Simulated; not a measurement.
# AlAs+ (doublet): inputs that go wrong at distance Al1–As2 = 3.055 Å

3 inputs are run for AlAs+ (doublet) as typed; the log has to tell whether the result can be used and what must change.

Program: an electronic-structure code, Gaussian basis. Level of theory: the settings change from run to run. These are calculated values, not measurements.

28 further runs of the same task are left out: 8 for a known fault of the program, 13 that didn't finish, 7 set aside as unsound or not needed.

### Step 1. The system

The geometry derives from a PBE0/def2-TZVP stationary point (not a proven minimum). One bond is set to the value named and the two fragments are kept rigid. No spin-orbit coupling is included. 

2 atoms, charge 1, spin multiplicity 2.

Atoms are counted from 1 here; the program's logs count them from 0.

No contacts short enough for the rule that draws bonds.

### Step 2. Try 1

Input file in.yaml:

```yaml
crystal:
  periodic: [false, false, false]
  atoms:
    - {symbol: Al, position_ang: [0.000000, 0.000000, 0.000000]}
    - {symbol: As, position_ang: [0.000000, 0.000000, 3.055000]}
basis:
  gaussian: {orbitals: cc-pVDZ}
total_charge: 1
magnetization: {spin_polarized: false, initial_magnetization: 1}
correlation: {method: fic_mrcisd_q_relaxed, electrons: outside_noble_gas, active_space: {window: {electrons: 1, orbitals: 3}, states: [{multiplicity: 2, weights: [1, 1, 1, 1]}]}}
accuracy: high
```

On the command line:

```console
$ dft run in.yaml --threads 1 --pin off --events-out ev --progress --plain --max-ram 2393MiB
```

Standard output:

```text
Functional definition: HF
  name "HF"
  cite "Fock, Z. Phys. 61, 126 (1930) doi:10.1007/BF01340294"
  parent pbe
  exchange = exact_x
  correlation = 0
822 factors; integrals over basis functions are off by at most 4.5e-9 eV
mean field evaluation 1: about -67366.3755 eV, gradient 1.6e1 eV
mean field evaluation 2: about -67366.3966 eV, gradient 1.6e1 eV
mean field evaluation 4: about -67368.1855 eV, gradient 4.3e0 eV
mean field evaluation 8: about -67368.6752 eV, gradient 1.2e0 eV
mean field evaluation 16: about -67368.7321 eV, gradient 5.2e-5 eV
mean field evaluation 32: about -67369.2890 eV, gradient 1.3e-4 eV
mean field evaluation 64: about -67362.3754 eV, gradient 1.6e-2 eV
mean field evaluation 96: about -67368.3348 eV, gradient 1.1e-8 eV
mean field evaluation 128: about -67368.3675 eV, gradient 3.3e-1 eV
mean field evaluation 160: about -67369.0733 eV, gradient 2.7e0 eV
mean field evaluation 192: about -67369.2858 eV, gradient 6.8e-1 eV
mean field evaluation 224: about -67369.0806 eV, gradient 6.1e0 eV
mean field evaluation 256: about -67368.3348 eV, gradient 1.2e-2 eV
mean field -67369.28900977 eV, -2475.7757065648 hartree, gradient 7.3e-9 eV, S^2 0.750000; 18 other end points of the search recorded, 0 dependent functions left out
reference -67369.28900977 eV, -2475.7757065648 hartree; 23, 22 occupied and 22, 23 virtual orbitals, 822 factors
Error: 4 states are sought, and the space of determinants holds 3 states of this symmetry and spin
```

It took 4 s on 1 thread of Arm Neoverse V2, shared host.

**Diagnosis.** The run stopped with an error. It says: «4 states are sought, and the space of determinants holds 3 states of this symmetry and spin». Cure: ask for fewer states or enlarge the space.

### Step 3. Try 2

Input file in.yaml:

```yaml
crystal:
  periodic: [false, false, false]
  atoms:
    - {symbol: Al, position_ang: [0.000000, 0.000000, 0.000000]}
    - {symbol: As, position_ang: [0.000000, 0.000000, 3.055000]}
basis:
  gaussian: {orbitals: "6-31G*"}
total_charge: 1
magnetization: {spin_polarized: false, initial_magnetization: 1}
correlation: {method: sc_nevpt2, electrons: outside_noble_gas, active_space: {window: {electrons: 1, orbitals: 7}, states: [{multiplicity: 2, weights: [1, 0.5]}], root: 1}}
output: {forces: true}
```

Same command.

Standard output:

```text
Functional definition: HF
  name "HF"
  cite "Fock, Z. Phys. 61, 126 (1930) doi:10.1007/BF01340294"
  parent pbe
  exchange = exact_x
  correlation = 0
797 factors; integrals over basis functions are off by at most 2.1e-7 eV
mean field evaluation 1: about -67358.6142 eV, gradient 1.8e1 eV
mean field evaluation 2: about -67358.6254 eV, gradient 1.8e1 eV
mean field evaluation 4: about -67360.5355 eV, gradient 4.8e0 eV
mean field evaluation 8: about -67361.0424 eV, gradient 1.3e0 eV
mean field evaluation 16: about -67361.1379 eV, gradient 1.6e-6 eV
mean field evaluation 32: about -67361.7044 eV, gradient 3.7e-6 eV
mean field evaluation 64: about -67360.7272 eV, gradient 4.4e-5 eV
mean field evaluation 96: about -67361.6220 eV, gradient 4.2e0 eV
mean field evaluation 128: about -67361.6747 eV, gradient 9.1e-1 eV
mean field evaluation 160: about -67360.5435 eV, gradient 2.9e0 eV
mean field evaluation 192: about -67361.4540 eV, gradient 9.0e0 eV
mean field evaluation 224: about -67360.7272 eV, gradient 1.9e-3 eV
mean field -67361.70444152 eV, -2475.4969788228 hartree, gradient 3.1e-6 eV, S^2 0.750000; 18 other end points of the search recorded, 0 dependent functions left out
reference -67361.70444152 eV, -2475.4969788228 hartree; 23, 22 occupied and 31, 32 virtual orbitals, 797 factors
state -67361.70348855 eV, -2475.4969438016 hartree
state -67361.70065295 eV, -2475.4968395954 hartree
state -67361.70348855 eV, -2475.4969438016 hartree; corrected -67364.19239874 eV, -2475.5884095640 hartree
state -67361.70065295 eV, -2475.4968395954 hartree; corrected -67364.19152516 eV, -2475.5883774605 hartree
WARN: 5 active orbitals are nearly empty or full. The corrections depend on them more than the energy does, and are more stable in an active space without them
the calculation of the forces begins
Error: an active orbital is full or empty, and SC-NEVPT2 has no forces then: leave it out of the active space
```

Run time: 9 s. Hardware: 1 thread of Arm Neoverse V2, shared host.

**Diagnosis.** The run stopped with an error. It says: «an active orbital is full or empty, and SC-NEVPT2 has no forces then: leave it out of the active space». Cure: drop the forces, or choose an active space whose orbitals are all partly filled.

### Step 4. Try 3

Input file in.yaml:

```yaml
crystal:
  periodic: [false, false, false]
  atoms:
    - {symbol: Al, position_ang: [0.000000, 0.000000, 0.000000]}
    - {symbol: As, position_ang: [0.000000, 0.000000, 3.055000]}
basis:
  gaussian: {orbitals: cc-pVDZ}
total_charge: 1
magnetization: {spin_polarized: false, initial_magnetization: 1}
correlation: {method: sc_nevpt2, electrons: all, active_space: {window: {electrons: 51, orbitals: 14}}}
accuracy: high
```

The command is unchanged.

Standard output:

```text
Functional definition: HF
  name "HF"
  cite "Fock, Z. Phys. 61, 126 (1930) doi:10.1007/BF01340294"
  parent pbe
  exchange = exact_x
  correlation = 0
822 factors; integrals over basis functions are off by at most 4.5e-9 eV
mean field evaluation 1: about -67366.3755 eV, gradient 1.6e1 eV
mean field evaluation 2: about -67366.3966 eV, gradient 1.6e1 eV
mean field evaluation 4: about -67368.1855 eV, gradient 4.3e0 eV
mean field evaluation 8: about -67368.6752 eV, gradient 1.2e0 eV
mean field evaluation 16: about -67368.7321 eV, gradient 5.2e-5 eV
mean field evaluation 32: about -67369.2890 eV, gradient 1.3e-4 eV
mean field evaluation 64: about -67362.3754 eV, gradient 1.6e-2 eV
mean field evaluation 96: about -67368.3348 eV, gradient 1.1e-8 eV
mean field evaluation 128: about -67368.3675 eV, gradient 3.3e-1 eV
mean field evaluation 160: about -67369.0733 eV, gradient 2.7e0 eV
mean field evaluation 192: about -67369.2858 eV, gradient 6.8e-1 eV
mean field evaluation 224: about -67369.0806 eV, gradient 6.1e0 eV
mean field evaluation 256: about -67368.3348 eV, gradient 1.2e-2 eV
mean field -67369.28900977 eV, -2475.7757065648 hartree, gradient 7.3e-9 eV, S^2 0.750000; 18 other end points of the search recorded, 0 dependent functions left out
reference -67369.28900977 eV, -2475.7757065648 hartree; 23, 22 occupied and 22, 23 virtual orbitals, 822 factors
Error: 51 electrons in 14 orbitals form no window around the highest filled level of the reference
```

Wall time 4.2 s (1 thread of Arm Neoverse V2, shared host).

**Diagnosis.** The run stopped with an error. The active window can't be built from these electrons and orbitals. Fix: choose counts that fit the spin, the electrons and the basis.

### Step 5. Summary

| try | level | ended | cause | time |
| --- | --- | --- | --- | --- |
| 1 | MRCISD+Q(relaxed)(1,3)/cc-pVDZ | stopped by an error | 4 states are sought, and the space of determinants holds 3 states of this symmetry and spin | 4 s |
| 2 | NEVPT2(1,7)/6-31G* | stopped by an error | an active orbital is full or empty, and SC-NEVPT2 has no forces then: leave it out of the active space | 9 s |
| 3 | NEVPT2(51,14)/cc-pVDZ | stopped by an error | the active window can't be built from these electrons and orbitals | 4.2 s |

3 stopped by an error.
